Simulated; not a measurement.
# CoAu4 (R-3m): equation of state, part 2 of 2

## 6. Single point, PBEsol, collinear spin, ferromagnetic start, 17.40 Å³/atom (volume scaled by 1.02)

input.yaml reads:

```yaml
crystal:
  lattice:
    - [1.4623953277, 0.8443143361, 11.7433154931]
    - [-1.4623953277, 0.8443143361, 11.7433154931]
    - [0.0, -1.6886286723, 11.7433154931]
  atoms:
    - { symbol: Au, position: [0.606668, 0.606668, 0.606668] }
    - { symbol: Au, position: [0.202283, 0.202283, 0.202283] }
    - { symbol: Au, position: [0.797717, 0.797717, 0.797717] }
    - { symbol: Au, position: [0.393332, 0.393332, 0.393332] }
    - { symbol: Co, position: [0.0, 0.0, 0.0], spin: 2.0 }
hamiltonian:
  xc: pbesol
  pseudopotentials: { kind: paw }
magnetization:
  spin_polarized: true
kpoints:
  mp_grid: { grid: [11, 11, 11] }
scf:
  occupations: { method: fermi_dirac, width: 0.05 }
output:
  forces: true
  stress: true
  eigenvalues: true
```

Potentials or basis: built-in PAW.

The run is started by

```console
$ dft run input.yaml --threads 2 --pin off --max-ram 5632MiB --backend cpu --events-out ev --progress --plain --runs-dir out
```

Standard output:

```text
Warning: RAYON_NUM_THREADS=2 ignored (pool sized by the plan → 2); use --threads N
basis.fft_grid_basis auto: the FFT boxes are laid along the combinations [[1, 0, -1], [0, 1, -1], [0, 0, 1]] of the cell's own vectors, 2.925, 2.925 and 11.864 Å long. The dense box has 20×20×80 points. Along the cell's own vectors, as sized, it would have 80×80×80, 16.00 times as many. Of the 12 symmetry operations that the crystal satisfies within crystal.symmetry.tolerance (time reversal apart; of a slab, those that keep its plane) the dense box along the cell's own vectors carries 12, and the one as laid loses 8 of those. basis.fft_grid_basis: typed keeps the cell's own vectors: state it where this run's energies or levels are differenced outside the engine with another run's, or held beside a run that keeps those vectors.
Engine: dft, aarch64-unknown-linux-gnu
Pseudopotentials: kind: paw
Pseudopotential: Au, paw, valence charge 19, recommended cutoff 420 eV (normal), Au.paw
Pseudopotential: Co, paw, valence charge 17, recommended cutoff 420 eV (normal), Co.paw
Functional definition: PBEsol
  exchange = pbesol_x
  correlation = pbesol_c
Crystal: 5 atoms, lattice volume = 86.998 Å³
Basis set: ecut = 420 eV, 1659 PW (Γ), FFT grids on a1−a3, a2−a3, a3, exchange–correlation on 40×40×160 points (8 copies of the dense FFT grid, shifted against one another)
Bands: 57, of which v1, the nominal top of the filled ones, is band 47 counted from 1 (46 counted from 0)
Symmetry: 12 space group operations
Space group: R-3m (ITA 166), of the structure as read, at distance tolerance 4.4e-5 Å
Magnetic group: BNS 166.97 (UNI 1327), of the structure as read, at distance tolerance 4.4e-5 Å
k-points: 146 of 1331
Non-local potential: Au, projectors of the file, l = 0: 3, l = 1: 2, l = 2: 2, l = 3: 1
[... 45 lines left out ...]
  E_nonlocal   = 771.820732
  E_hartree    = 4485.353355
  E_xc         = -1058.193950
  E_vxc        = -1295.062898  (∫ρ·V_xc dr)
  E_paw        = -39747.266144  (= ΣΔE_a)
  E_vpaw       = -1944.441154  (= ΣTr[D̂ρ^β])
  E_aug_tail   = 0.005447  (compensation charges beyond the density's cutoff)
  E_ewald      = -13794.414860
  E_core_change = 1.426336  (= ΣΔE_core)
  E_smearing   = -0.030104  (= −TS)
  E_closure    = 0.000000  (closes the sum)
  Σ components = -57120.401991   (vs F -57120.401991, Δ=0.00e0)
--- Forces (eV/Å), atoms counted from 1 ---
  atom   1  Au     0.00000000    -0.00000000     0.02763410
  atom   2  Au     0.00000000     0.00000000    -0.01339411
  atom   3  Au     0.00000000    -0.00000000     0.01339411
  atom   4  Au     0.00000000     0.00000000    -0.02763410
  atom   5  Co     0.00000000     0.00000000    -0.00000000
  max |Σ_I F_I| component: 3.47e-18 eV/Å
--- Stress (GPa, compression-positive) ---
      -12.746070       0.000000       0.000000
        0.000000     -12.746070      -0.000000
        0.000000      -0.000000     -11.514939
  P = ⅓ Tr σ = -12.3357 GPa (-123.357 kbar)
--- Band table (eV; the first three rows and the last of 292) ---
  k-point 0 ↑: bands = ["-87.6225", "-87.6225", "-87.3383", "-87.3355", "-77.8919", "-41.3768", "-41.2441", "-41.2441", "-39.0454", "-39.0417", "-38.9285", "-38.9285", "-38.9284", "-38.9284", "-38.7537", "-38.6897", "-38.6726", "-38.6726", "-38.6639", "-38.6639", "8.7622", "9.7139", "10.1098", "10.9955", "11.9464", "13.1800", "13.3107", "13.4353", "13.4353", "13.5298", "13.5298", "13.7362", "13.7362", "13.7435", "13.7435", "14.5120", "14.5120", "14.8224", "14.8224", "15.0620", "15.0620", "15.0778", "15.6772", "15.6772", "15.7947", "15.8311", "15.8311", "15.8797", "16.2594", "16.2594", "22.6361", "23.8782", "30.6541", "30.7112", "32.3429", "32.5588", "33.2107"]
  k-point 1 ↑: bands = ["-87.6220", "-87.6220", "-87.3377", "-87.3350", "-77.8916", "-41.3764", "-41.2473", "-41.2449", "-39.0437", "-39.0405", "-38.9399", "-38.9398", "-38.9314", "-38.9313", "-38.7517", "-38.6919", "-38.6815", "-38.6757", "-38.6750", "-38.6665", "9.0085", "9.9487", "10.3451", "11.2131", "12.0588", "13.1016", "13.2369", "13.3541", "13.4559", "13.5735", "13.6694", "13.6811", "13.6968", "13.8663", "13.8830", "14.3636", "14.5100", "14.5186", "14.6897", "14.7019", "14.9944", "15.1477", "15.4386", "15.4726", "15.6186", "15.8241", "15.8792", "16.2902", "16.8904", "16.9234", "22.7634", "24.0313", "30.6849", "31.0539", "32.0116", "32.5302", "32.7877"]
  k-point 2 ↑: bands = ["-87.6207", "-87.6207", "-87.3362", "-87.3338", "-77.8909", "-41.3751", "-41.2557", "-41.2471", "-39.0394", "-39.0372", "-38.9706", "-38.9702", "-38.9392", "-38.9390", "-38.7472", "-38.7165", "-38.7037", "-38.6873", "-38.6840", "-38.6737", "9.7041", "10.5654", "10.9566", "11.7471", "12.3024", "12.8625", "13.1076", "13.1928", "13.2775", "13.4544", "13.6623", "13.7780", "13.9115", "14.0863", "14.0978", "14.1640", "14.2430", "14.4390", "14.5484", "14.7278", "14.7836", "15.1850", "15.4897", "15.5510", "15.5548", "15.9269", "16.0061", "16.3416", "17.7057", "18.1552", "23.1075", "24.5685", "28.9875", "30.0251", "31.0220", "31.1334", "31.8007"]
  k-point 145 ↓: bands = ["-87.6074", "-87.6074", "-87.3396", "-87.3369", "-75.6648", "-39.2004", "-39.0856", "-39.0804", "-39.0123", "-38.9834", "-38.9265", "-38.9256", "-38.9191", "-38.9170", "-38.7521", "-38.6932", "-38.6838", "-38.6785", "-38.6778", "-38.6693", "9.2515", "9.3690", "10.7762", "11.1398", "12.1725", "13.2311", "13.4017", "13.4174", "13.4959", "13.5626", "13.6278", "13.6871", "13.6982", "13.7851", "13.8565", "13.8863", "14.5079", "14.6104", "14.8125", "14.8382", "15.1683", "15.2690", "15.5582", "15.6565", "16.8857", "17.3599", "17.5595", "17.6559", "18.1806", "18.7480", "21.0967", "26.8647", "27.7235", "32.1039", "32.3313", "32.5807", "33.1578"]
```

Run time: 65 s. Hardware: 2 threads of Arm Neoverse V1, shared host; peak memory 1.1 GiB.

What came out:

```
Free energy            : -57120.4020 eV
Pressure               : -12.3 GPa
Largest force          : 0.028 eV/Å
Band gap on the k mesh : none (metal or under the smearing width)
Net moment             : 1.82 μB per cell
Absolute moment        : 2.17 μB per cell
Site moments           : Au +0.01, -0.01; Co +1.93 μB
```

Caveat: the PAW data sets come from PBE, with cores solved anew for the run's functional, which leaves a small shift of forces and pressure.

## 7. Single point, PBEsol, collinear spin, ferromagnetic start, 17.74 Å³/atom (volume scaled by 1.04)

Changes to input.yaml since step 6:

```diff
@@ -2,5 +2,5 @@
   lattice:
-    - [1.4623953277, 0.8443143361, 11.7433154931]
-    - [-1.4623953277, 0.8443143361, 11.7433154931]
-    - [0.0, -1.6886286723, 11.7433154931]
+    - [1.4718916674, 0.8497970503, 11.8195729253]
+    - [-1.4718916674, 0.8497970503, 11.8195729253]
+    - [0.0, -1.6995941008, 11.8195729253]
   atoms:
```

The run is started by

```console
$ dft run input.yaml --threads 2 --pin off --max-ram 5632MiB --backend cpu --events-out ev --progress --plain --runs-dir out
```

Wall time 65 s (2 threads of Arm Neoverse V1, shared host); peak memory 1.1 GiB.

The run converged. Its results:

```yaml
Free_energy: -57120.2604 eV
Pressure: -14.2 GPa
Largest_force: 0.063 eV/Å
Band_gap_on_the_k_mesh: none (metal or under the smearing width)
Net_moment: 1.84 μB per cell
Absolute_moment: 2.19 μB per cell
Site_moments: Au +0.01, -0.01; Co +1.94 μB
```

Caveat: the PAW data sets come from PBE, with cores solved anew for the run's functional, which leaves a small shift of forces and pressure.

## 8. Single point, PBEsol, collinear spin, ferromagnetic start, 18.08 Å³/atom (volume scaled by 1.06)

Changes to input.yaml since step 7:

```diff
@@ -2,5 +2,5 @@
   lattice:
-    - [1.4718916674, 0.8497970503, 11.8195729253]
-    - [-1.4718916674, 0.8497970503, 11.8195729253]
-    - [0.0, -1.6995941008, 11.8195729253]
+    - [1.4812670263, 0.8552099164, 11.8948588591]
+    - [-1.4812670263, 0.8552099164, 11.8948588591]
+    - [0.0, -1.7104198328, 11.8948588591]
   atoms:
@@ -24 +24,5 @@
   eigenvalues: true
+  write_density: true
+  write_potential: true
+  elf: true
+  volumetric_format: npy
```

The run is started by

```console
$ dft run input.yaml --threads 2 --pin off --max-ram 5632MiB --backend cpu --events-out ev --progress --plain --runs-dir out
```

It took 86 s on 2 threads of Arm Neoverse V1, shared host; peak memory 1.1 GiB.

It converged, with:

| Quantity | Value |
| --- | --- |
| Free energy | -57120.1004 eV |
| Pressure | -15.8 GPa |
| Largest force | 0.097 eV/Å |
| Band gap on the k mesh | none (metal or under the smearing width) |
| Net moment | 1.85 μB per cell |
| Absolute moment | 2.21 μB per cell |
| Site moments | Au +0.01, -0.01; Co +1.96 μB |

Caveat: the PAW data sets come from PBE, with cores solved anew for the run's functional, which leaves a small shift of forces and pressure.

## 9. Equation of state, PBEsol, collinear spin, ferromagnetic start

Potentials or basis: built-in PAW.

No new run: the results of the series are fitted here.

What came out:

| Quantity | Value |
| --- | --- |
| Equilibrium volume | 15.91 Å³/atom (rough: see the caveat) |
| Bulk modulus at fixed shape and positions | 177 GPa (rough) |

Energy against volume, from the lowest point:
| volume (Å³/atom) | energy (meV/atom) |
| --- | --- |
| 16.035 | 0.00 |
| 16.376 | 6.58 |
| 16.717 | 19.83 |
| 17.058 | 38.85 |
| 17.400 | 62.86 |
| 17.741 | 91.17 |
| 18.082 | 123.18 |

Caveat: the minimum lies near or beyond the end of the volumes run; the cell was scaled at fixed shape and fractional positions, which overstates the stiffness of a crystal with free parameters, most of all of layers and chains. Spin-orbit coupling is left out, which matters for the levels of Au.
